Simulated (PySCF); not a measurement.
# C8H7FO: NMR shifts and electronic excitations in gas and solvents

Aim: compute the NMR shifts and electronic excitations of C8H7FO (`CC(=O)c1ccc(F)cc1`), and see what a dielectric continuum does where one was used.

Computed with PySCF 2.14.0, with density-fitted response routines of our own, on a single molecule, in the gas phase or a continuum. Atoms are numbered from 0 throughout.

**Experimental background.**

G. Saielli, R. Bini, A. Bagno, Computational 19F NMR. 2. Organic compounds, RSC Adv. 2014, ESI (exp. from Berger-Braun-Kalinowski 1994 and Everett 1995) reports: 19F shift of F7 against CFCl3 (phase not stated) -106 ppm.

How close the calculation comes is told below.

### 1 The molecule as given

17 atoms, charge 0, multiplicity 1; geometry from: GFN2-xTB.

Bonds of the start (Å): C0–C1 1.51, C1–O2 1.21, C1–C3 1.49, C3–C4 1.40, C4–C5 1.38, C5–C6 1.38, C6–F7 1.35, C6–C8 1.38, C8–C9 1.38, C9–C3 1.39, C0–H10 1.09, C0–H11 1.09, C0–H12 1.09, C4–H13 1.08, C5–H14 1.08, C8–H15 1.08, C9–H16 1.08.

### 2 Relaxing the molecule at PBE0-D3(BJ)/def2-SVP

The job: settings as JSON, then the geometry in Å.

```
{"job": {"xc": "PBE0", "basis": "def2-SVP", "d3": "d3bj", "grid": 1, "kind": "geom"}, "charge": 0, "multiplicity": 1}
C      2.605117    -0.744965    -0.115929
C      1.736978     0.404147     0.332075
O      2.208641     1.402586     0.827132
C      0.267944     0.261793     0.138623
C     -0.543343     1.312263     0.572861
C     -1.914992     1.258189     0.435214
C     -2.474064     0.134712    -0.149664
F     -3.810521     0.065260    -0.292179
C     -1.698276    -0.923390    -0.592313
C     -0.325809    -0.856233    -0.446182
H      2.488062    -0.905286    -1.185426
H      2.325158    -1.656562     0.407568
H      3.644392    -0.510591     0.100007
H     -0.067215     2.170980     1.021932
H     -2.549517     2.063019     0.770830
H     -2.173425    -1.781060    -1.042011
H      0.273873    -1.682830    -0.792449
```

Started as:

```bash
$ OMP_NUM_THREADS=1 python probes_run.py task.json out
```

One launch serves the whole session: the jobs run in the order shown.

What it wrote:

```text
step   0  E = -483.25403541  max force = 0.018152
step   1  E = -483.25545118  max force = 0.002767
step   2  E = -483.25547426  max force = 0.001084
step   3  E = -483.25546958  max force = 0.001036
step   4  E = -483.25547907  max force = 0.000214
optimisation converged
```

It took 86 s on 1 thread of Intel Xeon Platinum 8488C, shared host; peak memory 0.73 GiB.

Step by step:

| step | energy from step 0 (eV) | largest force component (eV/Å) |
| --- | --- | --- |
| 0 | 0.0000 | 0.9334 |
| 1 | -0.0385 | 0.1423 |
| 2 | -0.0392 | 0.0557 |
| 3 | -0.0390 | 0.0533 |
| 4 | -0.0393 | 0.0110 |

Close pairs (by a distance rule), those that changed most:

| bond | before (Å) | after (Å) | change (Å) |
| --- | --- | --- | --- |
| C6–F7 | 1.346 | 1.328 | -0.017 |
| C9–H16 | 1.078 | 1.092 | +0.013 |
| C0–H11 | 1.088 | 1.101 | +0.013 |
| C0–H10 | 1.088 | 1.101 | +0.013 |
| C5–H14 | 1.078 | 1.091 | +0.013 |
| C8–H15 | 1.079 | 1.091 | +0.012 |
| C4–H13 | 1.080 | 1.092 | +0.012 |
| C8–C9 | 1.382 | 1.391 | +0.009 |

The final coordinates are the input of the step that follows.

| at the end point | value |
| --- | --- |
| point group (found at 0.08 Å tolerance) | Cs |
| rotational constants (GHz, main isotopes) | 3.686, 0.775, 0.643 |
| dipole moment (D) | 2.35 |

### 3 Shielding tensors: PBE0/pcSseg-1 in acetonitrile

The job: settings as JSON, then the geometry in Å.

```
{"job": {"kind": "nmr", "xc": "PBE0", "basis": "pcSseg-1", "solvent": "acetonitrile", "pop": true}, "charge": 0, "multiplicity": 1}
C      2.635888    -0.648628    -0.195720
C      1.749508     0.476463     0.278457
O      2.219591     1.467843     0.792607
C      0.270603     0.342049     0.100389
C     -0.543140     1.394938     0.541992
C     -1.923093     1.335276     0.408801
C     -2.489150     0.204640    -0.174501
F     -3.809440     0.136657    -0.305020
C     -1.711508    -0.856696    -0.623676
C     -0.329573    -0.781063    -0.482844
H      2.505984    -0.824260    -1.274763
H      2.389399    -1.588503     0.322119
H      3.679831    -0.383191     0.008301
H     -0.054807     2.260997     0.993652
H     -2.572235     2.145033     0.746800
H     -2.198268    -1.722839    -1.074812
H      0.281163    -1.614279    -0.835194
```

Level: GIAO PBE0/pcSseg-1 NMR shielding, non-relativistic, IEF-PCM acetonitrile.

What it wrote:

```text
coarse grid: 15200 points
cycle   1  E = -483.3320294729  dE =  1.736e+00  |g| = 8.595e-01  |ddm| = 4.085e+00
cycle   2  E = -483.0383051357  dE =  2.937e-01  |g| = 1.520e+00  |ddm| = 2.950e+00
cycle   3  E = -483.4670964134  dE = -4.288e-01  |g| = 1.811e-01  |ddm| = 2.259e+00
cycle   4  E = -483.4733677064  dE = -6.271e-03  |g| = 6.371e-02  |ddm| = 2.083e-01
cycle   5  E = -483.4740829574  dE = -7.153e-04  |g| = 2.300e-02  |ddm| = 6.719e-02
cycle   6  E = -483.4742093588  dE = -1.264e-04  |g| = 4.597e-03  |ddm| = 2.136e-02
cycle   7  E = -483.4742139148  dE = -4.556e-06  |g| = 1.634e-03  |ddm| = 4.892e-03
final grid: 150080 points
cycle   8  E = -483.5500744103  dE = -3.574e-05  |g| = 1.241e-02  |ddm| = 5.747e-02
cycle   9  E = -483.5500151852  dE =  5.923e-05  |g| = 2.192e-02  |ddm| = 3.340e-02
cycle  10  E = -483.5501051538  dE = -8.997e-05  |g| = 2.114e-03  |ddm| = 2.330e-02
cycle  11  E = -483.5501060748  dE = -9.210e-07  |g| = 3.850e-04  |ddm| = 2.007e-03
cycle  12  E = -483.5501060998  dE = -2.507e-08  |g| = 1.679e-04  |ddm| = 4.709e-04
cycle  13  E = -483.5501061056  dE = -5.750e-09  |g| = 3.800e-05  |ddm| = 1.679e-04
cycle  14  E = -483.5501061059  dE = -3.174e-10  |g| = 1.193e-05  |ddm| = 4.204e-05
converged SCF energy = -483.5501061059

GIAO shielding tensors (ppm)
atom      isotropic    diamagn.    paramagn.     s11        s22        s33       span
  0 C      155.815     252.664     -96.849    137.840    142.469    187.136     49.296
  1 C      -17.622     245.159    -262.781   -102.732    -48.925     98.792    201.524
  2 O     -259.394     402.527    -661.921   -785.939   -340.812    348.569   1134.508
  3 C       49.003     264.661    -215.658    -38.296     22.355    162.951    201.247
  4 C       47.677     251.238    -203.561    -56.577     17.522    182.086    238.663
  5 C       63.407     256.777    -193.370    -20.956     44.377    166.799    187.755
  6 C       10.354     256.983    -246.629    -83.814     30.158     84.718    168.533
  7 F      282.767     477.848    -195.081    201.683    272.915    373.703    172.019
  8 C       63.524     255.900    -192.377    -21.943     45.430    167.084    189.027
  9 C       44.973     253.203    -208.230    -53.180     15.597    172.502    225.682
 10 H       28.218      29.489      -1.271     24.213     28.556     31.885      7.672
 11 H       28.218      29.668      -1.450     24.219     28.532     31.903      7.685
 12 H       29.079      27.027       2.052     25.224     27.898     34.114      8.890
 13 H       22.753      32.846     -10.092     18.178     23.237     26.845      8.666
 14 H       23.749      28.590      -4.841     19.850     24.668     26.731      6.881
 15 H       23.761      29.275      -5.514     20.021     24.461     26.803      6.782
 16 H       22.932      33.509     -10.576     18.869     22.188     27.740      8.872
```

It took 49 s on 1 thread of Intel Xeon Platinum 8488C, shared host; peak memory 1 GiB.

The references, computed at this level on geometries of the same kind, shield at (ppm): 1H TMS 31.24, 13C TMS 185.5, 19F CFCl3 180.5, 17O H2O 343.0. Their shielding less the atom's gives the shift. The references are single molecules in the same continuum, so shifts against H2O, NH3, PH3, H3PO4 or CFCl3 are not on the usual liquid scales and can be off by tens of ppm. Atoms listed in one row are averaged.

| atoms | environment | σ (ppm) | δ (ppm) | measured |
| --- | --- | --- | --- | --- |
| C1 | ketone carbonyl carbon | -17.6 | 203.1 | – |
| C6 | aromatic carbon bearing fluorine | 10.4 | 175.1 | – |
| C4, C9 | aromatic CH | 46.3 | 139.1 | – |
| C3 | substituted aromatic carbon | 49.0 | 136.5 | – |
| C5, C8 | aromatic CH | 63.5 | 122.0 | – |
| C0 | methyl carbon α to a carbonyl | 155.8 | 29.7 | – |
| H13, H16 | hydrogen on an aromatic CH | 22.84 | 8.40 | – |
| H14, H15 | hydrogen on an aromatic CH | 23.76 | 7.48 | – |
| H10, H11, H12 | hydrogen on a methyl carbon α to a carbonyl | 28.50 | 2.74 | – |
| O2 | ketone oxygen | -259.4 | 602.4 | – |
| F7 | aryl fluorine | 282.8 | -102.2 | -106.0 |

Sources of the measured values: G. Saielli, R. Bini, A. Bagno, Computational 19F NMR. 2. Organic compounds, RSC Adv. 2014, ESI (exp. from Berger-Braun-Kalinowski 1994 and Everett 1995), against CFCl3.

Charges from the same density, by scheme (e):

| atoms | Mulliken | IAO | Hirshfeld | ESP fit |
| --- | --- | --- | --- | --- |
| C0 | -0.27 | -0.47 | -0.12 | -0.55 |
| C1 | 0.28 | 0.39 | 0.16 | 0.70 |
| O2 | -0.42 | -0.47 | -0.27 | -0.58 |
| C3 | -0.36 | -0.08 | -0.03 | -0.22 |
| C4, C9 | 0.01 | -0.12 | -0.03 | -0.05 |
| C5, C8 | -0.14 | -0.20 | -0.06 | -0.36 |
| C6 | 0.34 | 0.31 | 0.10 | 0.45 |
| F7 | -0.27 | -0.26 | -0.08 | -0.22 |

Mayer bond orders: C0–C1 1.07, C1–O2 1.96, C1–C3 0.95, C3–C4 1.39, C4–C5 1.43, C5–C6 1.40, C6–F7 0.90, C6–C8 1.41, C8–C9 1.44, C9–C3 1.36.

Ring of atoms C3, C4, C5, C6, C8, C9: NICS(0) -9.6, NICS(1) -11.2, NICS(1)zz -26.3 ppm (means of both faces).

### 4 NMR shieldings: PBE0/pcSseg-1 in chloroform

Same as in step 3 but for these lines:

```diff
@@ -1,2 +1,2 @@
-{"job": {"kind": "nmr", "xc": "PBE0", "basis": "pcSseg-1", "solvent": "acetonitrile", "pop": true}, "charge": 0, "multiplicity": 1}
+{"job": {"kind": "nmr", "xc": "PBE0", "basis": "pcSseg-1", "solvent": "chloroform", "pop": false}, "charge": 0, "multiplicity": 1}
 C      2.635888    -0.648628    -0.195720
```

Level: GIAO PBE0/pcSseg-1 NMR shielding, non-relativistic, IEF-PCM chloroform.

What it wrote:

```text
coarse grid: 15200 points
cycle   1  E = -483.3257794424  dE =  1.742e+00  |g| = 8.654e-01  |ddm| = 4.085e+00
cycle   2  E = -483.0046726439  dE =  3.211e-01  |g| = 1.564e+00  |ddm| = 3.107e+00
cycle   3  E = -483.4635049223  dE = -4.588e-01  |g| = 1.907e-01  |ddm| = 2.409e+00
cycle   4  E = -483.4704575912  dE = -6.953e-03  |g| = 6.739e-02  |ddm| = 2.229e-01
cycle   5  E = -483.4712467919  dE = -7.892e-04  |g| = 2.555e-02  |ddm| = 7.377e-02
cycle   6  E = -483.4714067267  dE = -1.599e-04  |g| = 5.026e-03  |ddm| = 2.457e-02
cycle   7  E = -483.4714121765  dE = -5.450e-06  |g| = 1.845e-03  |ddm| = 5.566e-03
final grid: 150080 points
cycle   8  E = -483.5472965991  dE = -3.458e-05  |g| = 1.266e-02  |ddm| = 5.744e-02
cycle   9  E = -483.5472301806  dE =  6.642e-05  |g| = 2.284e-02  |ddm| = 3.500e-02
cycle  10  E = -483.5473284402  dE = -9.826e-05  |g| = 2.186e-03  |ddm| = 2.472e-02
cycle  11  E = -483.5473294273  dE = -9.871e-07  |g| = 4.041e-04  |ddm| = 2.105e-03
cycle  12  E = -483.5473294559  dE = -2.865e-08  |g| = 1.784e-04  |ddm| = 5.093e-04
cycle  13  E = -483.5473294628  dE = -6.897e-09  |g| = 4.100e-05  |ddm| = 1.854e-04
cycle  14  E = -483.5473294632  dE = -3.762e-10  |g| = 1.346e-05  |ddm| = 4.779e-05
converged SCF energy = -483.5473294632

GIAO shielding tensors (ppm)
atom      isotropic    diamagn.    paramagn.     s11        s22        s33       span
  0 C      156.222     252.906     -96.684    138.912    142.928    186.826     47.914
  1 C      -15.985     244.959    -260.944   -102.331    -44.219     98.594    200.924
  2 O     -274.022     401.913    -675.935   -815.901   -354.920    348.755   1164.656
  3 C       48.990     264.485    -215.495    -38.390     22.491    162.869    201.258
  4 C       47.219     251.100    -203.880    -57.136     16.730    182.064    239.201
  5 C       63.351     256.986    -193.636    -21.323     44.993    166.382    187.705
  6 C       10.493     256.698    -246.206    -83.347     29.744     85.081    168.428
  7 F      281.877     477.692    -195.815    200.425    272.092    373.114    172.689
  8 C       63.987     255.993    -192.007    -21.551     46.795    166.716    188.266
  9 C       45.961     253.475    -207.513    -52.235     18.295    171.825    224.060
 10 H       28.342      29.655      -1.313     24.368     28.703     31.955      7.587
 11 H       28.343      29.835      -1.492     24.375     28.680     31.974      7.600
 12 H       29.036      27.084       1.952     25.183     27.829     34.095      8.912
 13 H       22.730      32.794     -10.064     18.151     23.230     26.808      8.657
 14 H       23.816      28.671      -4.855     19.963     24.675     26.811      6.848
 15 H       23.869      29.358      -5.489     20.157     24.540     26.912      6.755
 16 H       23.092      33.666     -10.574     19.084     22.300     27.891      8.806
```

Wall time 42 s (1 thread of Intel Xeon Platinum 8488C, shared host); peak memory 1 GiB.

This run: δ C1 201.2, C6 174.7, C4 138.6, C3 136.2, H13 8.34, H14 7.40 ppm (means over like atoms).

### 5 Shielding tensors: PBE0/pcSseg-1 in dichloromethane

Same as in step 4 but for these lines:

```diff
@@ -1,2 +1,2 @@
-{"job": {"kind": "nmr", "xc": "PBE0", "basis": "pcSseg-1", "solvent": "chloroform", "pop": false}, "charge": 0, "multiplicity": 1}
+{"job": {"kind": "nmr", "xc": "PBE0", "basis": "pcSseg-1", "solvent": "dichloromethane", "pop": false}, "charge": 0, "multiplicity": 1}
 C      2.635888    -0.648628    -0.195720
```

Level: GIAO PBE0/pcSseg-1 NMR shielding, non-relativistic, IEF-PCM dichloromethane.

What it wrote:

```text
coarse grid: 15200 points
cycle   1  E = -483.3290632081  dE =  1.739e+00  |g| = 8.623e-01  |ddm| = 4.085e+00
cycle   2  E = -483.0227766604  dE =  3.063e-01  |g| = 1.540e+00  |ddm| = 3.022e+00
cycle   3  E = -483.4653673539  dE = -4.426e-01  |g| = 1.856e-01  |ddm| = 2.327e+00
cycle   4  E = -483.4719543736  dE = -6.587e-03  |g| = 6.542e-02  |ddm| = 2.151e-01
cycle   5  E = -483.4727039687  dE = -7.496e-04  |g| = 2.417e-02  |ddm| = 7.023e-02
cycle   6  E = -483.4728453122  dE = -1.413e-04  |g| = 4.792e-03  |ddm| = 2.282e-02
cycle   7  E = -483.4728502699  dE = -4.958e-06  |g| = 1.729e-03  |ddm| = 5.198e-03
final grid: 150080 points
cycle   8  E = -483.5487226985  dE = -3.521e-05  |g| = 1.253e-02  |ddm| = 5.744e-02
cycle   9  E = -483.5486601723  dE =  6.253e-05  |g| = 2.235e-02  |ddm| = 3.414e-02
cycle  10  E = -483.5487539491  dE = -9.378e-05  |g| = 2.150e-03  |ddm| = 2.396e-02
cycle  11  E = -483.5487549019  dE = -9.528e-07  |g| = 3.935e-04  |ddm| = 2.052e-03
cycle  12  E = -483.5487549285  dE = -2.662e-08  |g| = 1.726e-04  |ddm| = 4.876e-04
cycle  13  E = -483.5487549348  dE = -6.256e-09  |g| = 3.930e-05  |ddm| = 1.755e-04
cycle  14  E = -483.5487549351  dE = -3.430e-10  |g| = 1.262e-05  |ddm| = 4.448e-05
converged SCF energy = -483.5487549351

GIAO shielding tensors (ppm)
atom      isotropic    diamagn.    paramagn.     s11        s22        s33       span
  0 C      156.019     252.788     -96.769    138.369    142.704    186.986     48.617
  1 C      -16.824     245.059    -261.883   -102.503    -46.664     98.696    201.198
  2 O     -266.492     402.228    -668.720   -800.496   -347.651    348.673   1149.170
  3 C       48.994     264.575    -215.581    -38.344     22.415    162.911    201.255
  4 C       47.439     251.167    -203.728    -56.864     17.101    182.079    238.943
  5 C       63.372     256.880    -193.507    -21.144     44.662    166.599    187.743
  6 C       10.423     256.846    -246.423    -83.587     29.964     84.891    168.479
  7 F      282.363     477.774    -195.411    201.114    272.549    373.426    172.312
  8 C       63.757     255.947    -192.190    -21.742     46.107    166.907    188.650
  9 C       45.473     253.341    -207.869    -52.706     16.959    172.166    224.872
 10 H       28.280      29.572      -1.292     24.290     28.629     31.920      7.630
 11 H       28.280      29.752      -1.471     24.297     28.606     31.939      7.642
 12 H       29.056      27.053       2.003     25.201     27.862     34.104      8.902
 13 H       22.740      32.818     -10.078     18.163     23.232     26.826      8.663
 14 H       23.781      28.629      -4.847     19.904     24.670     26.769      6.865
 15 H       23.815      29.316      -5.501     20.087     24.500     26.856      6.769
 16 H       23.012      33.588     -10.576     18.977     22.244     27.816      8.839
```

Run time: 50 s. Hardware: 1 thread of Intel Xeon Platinum 8488C, shared host; peak memory 1.1 GiB.

This run: δ C1 202.1, C6 174.9, C4 138.9, C3 136.3, H13 8.37, H14 7.45 ppm (means over like atoms).

### 6 Shielding tensors: WP04/pcSseg-1 in chloroform

Same as in step 5 but for these lines:

```diff
@@ -1,2 +1,2 @@
-{"job": {"kind": "nmr", "xc": "PBE0", "basis": "pcSseg-1", "solvent": "dichloromethane", "pop": false}, "charge": 0, "multiplicity": 1}
+{"job": {"kind": "nmr", "xc": "WP04", "basis": "pcSseg-1", "solvent": "chloroform", "pop": false}, "charge": 0, "multiplicity": 1}
 C      2.635888    -0.648628    -0.195720
```

Method: GIAO WP04/pcSseg-1 NMR shielding, non-relativistic, IEF-PCM chloroform.

What it wrote:

```text
coarse grid: 15200 points
cycle   1  E = -494.3974165352  dE =  1.582e+00  |g| = 1.280e+00  |ddm| = 4.220e+00
cycle   2  E = -493.5747499599  dE =  8.227e-01  |g| = 2.360e+00  |ddm| = 4.623e+00
cycle   3  E = -494.6473875655  dE = -1.073e+00  |g| = 4.412e-01  |ddm| = 3.989e+00
cycle   4  E = -494.6868060281  dE = -3.942e-02  |g| = 1.273e-01  |ddm| = 4.752e-01
cycle   5  E = -494.6888405587  dE = -2.035e-03  |g| = 6.758e-02  |ddm| = 1.327e-01
cycle   6  E = -494.6899050026  dE = -1.064e-03  |g| = 1.335e-02  |ddm| = 6.298e-02
cycle   7  E = -494.6899447283  dE = -3.973e-05  |g| = 5.375e-03  |ddm| = 1.555e-02
cycle   8  E = -494.6899516564  dE = -6.928e-06  |g| = 1.131e-03  |ddm| = 6.076e-03
final grid: 150080 points
cycle   9  E = -494.8010551755  dE = -7.018e-05  |g| = 1.134e-02  |ddm| = 7.892e-02
cycle  10  E = -494.8009920705  dE =  6.311e-05  |g| = 2.145e-02  |ddm| = 2.796e-02
cycle  11  E = -494.8010805367  dE = -8.847e-05  |g| = 3.654e-03  |ddm| = 2.107e-02
cycle  12  E = -494.8010830783  dE = -2.542e-06  |g| = 5.738e-04  |ddm| = 3.370e-03
cycle  13  E = -494.8010831230  dE = -4.474e-08  |g| = 2.262e-04  |ddm| = 6.310e-04
cycle  14  E = -494.8010831320  dE = -8.986e-09  |g| = 5.955e-05  |ddm| = 2.208e-04
cycle  15  E = -494.8010831328  dE = -7.749e-10  |g| = 2.402e-05  |ddm| = 6.763e-05
converged SCF energy = -494.8010831328

GIAO shielding tensors (ppm)
atom      isotropic    diamagn.    paramagn.     s11        s22        s33       span
  0 C      143.256     253.145    -109.889    127.111    129.987    172.671     45.560
  1 C      -29.341     248.674    -278.015   -115.838    -57.041     84.854    200.692
  2 O     -257.798     404.476    -662.273   -767.153   -348.292    342.052   1109.205
  3 C       35.109     263.891    -228.782    -50.669      6.825    149.170    199.840
  4 C       34.811     252.465    -217.654    -69.397      6.103    167.728    237.125
  5 C       50.901     257.837    -206.936    -33.678     32.195    154.186    187.863
  6 C       -2.571     258.754    -261.325    -94.050     15.977     70.360    164.410
  7 F      286.043     481.857    -195.814    205.634    285.086    367.409    161.776
  8 C       51.414     257.379    -205.965    -34.192     33.740    154.693    188.885
  9 C       34.132     255.639    -221.507    -64.136      7.404    159.127    223.263
 10 H       28.713      30.459      -1.747     25.043     29.118     31.977      6.934
 11 H       28.714      30.740      -2.026     25.049     29.097     31.994      6.944
 12 H       29.343      26.431       2.912     25.717     28.422     33.890      8.173
 13 H       23.319      33.658     -10.339     18.939     23.517     27.501      8.562
 14 H       24.385      28.758      -4.374     20.660     24.947     27.547      6.887
 15 H       24.426      29.827      -5.400     20.824     24.805     27.649      6.825
 16 H       23.739      35.266     -11.527     19.864     22.841     28.512      8.647
```

Run time: 47 s. Hardware: 1 thread of Intel Xeon Platinum 8488C, shared host; peak memory 1 GiB.

This run: δ C1 202.5, C6 175.7, C4 138.6, C3 138.0, H13 8.02, H14 7.14 ppm (means over like atoms).

(Continued in part 2 of 2.)
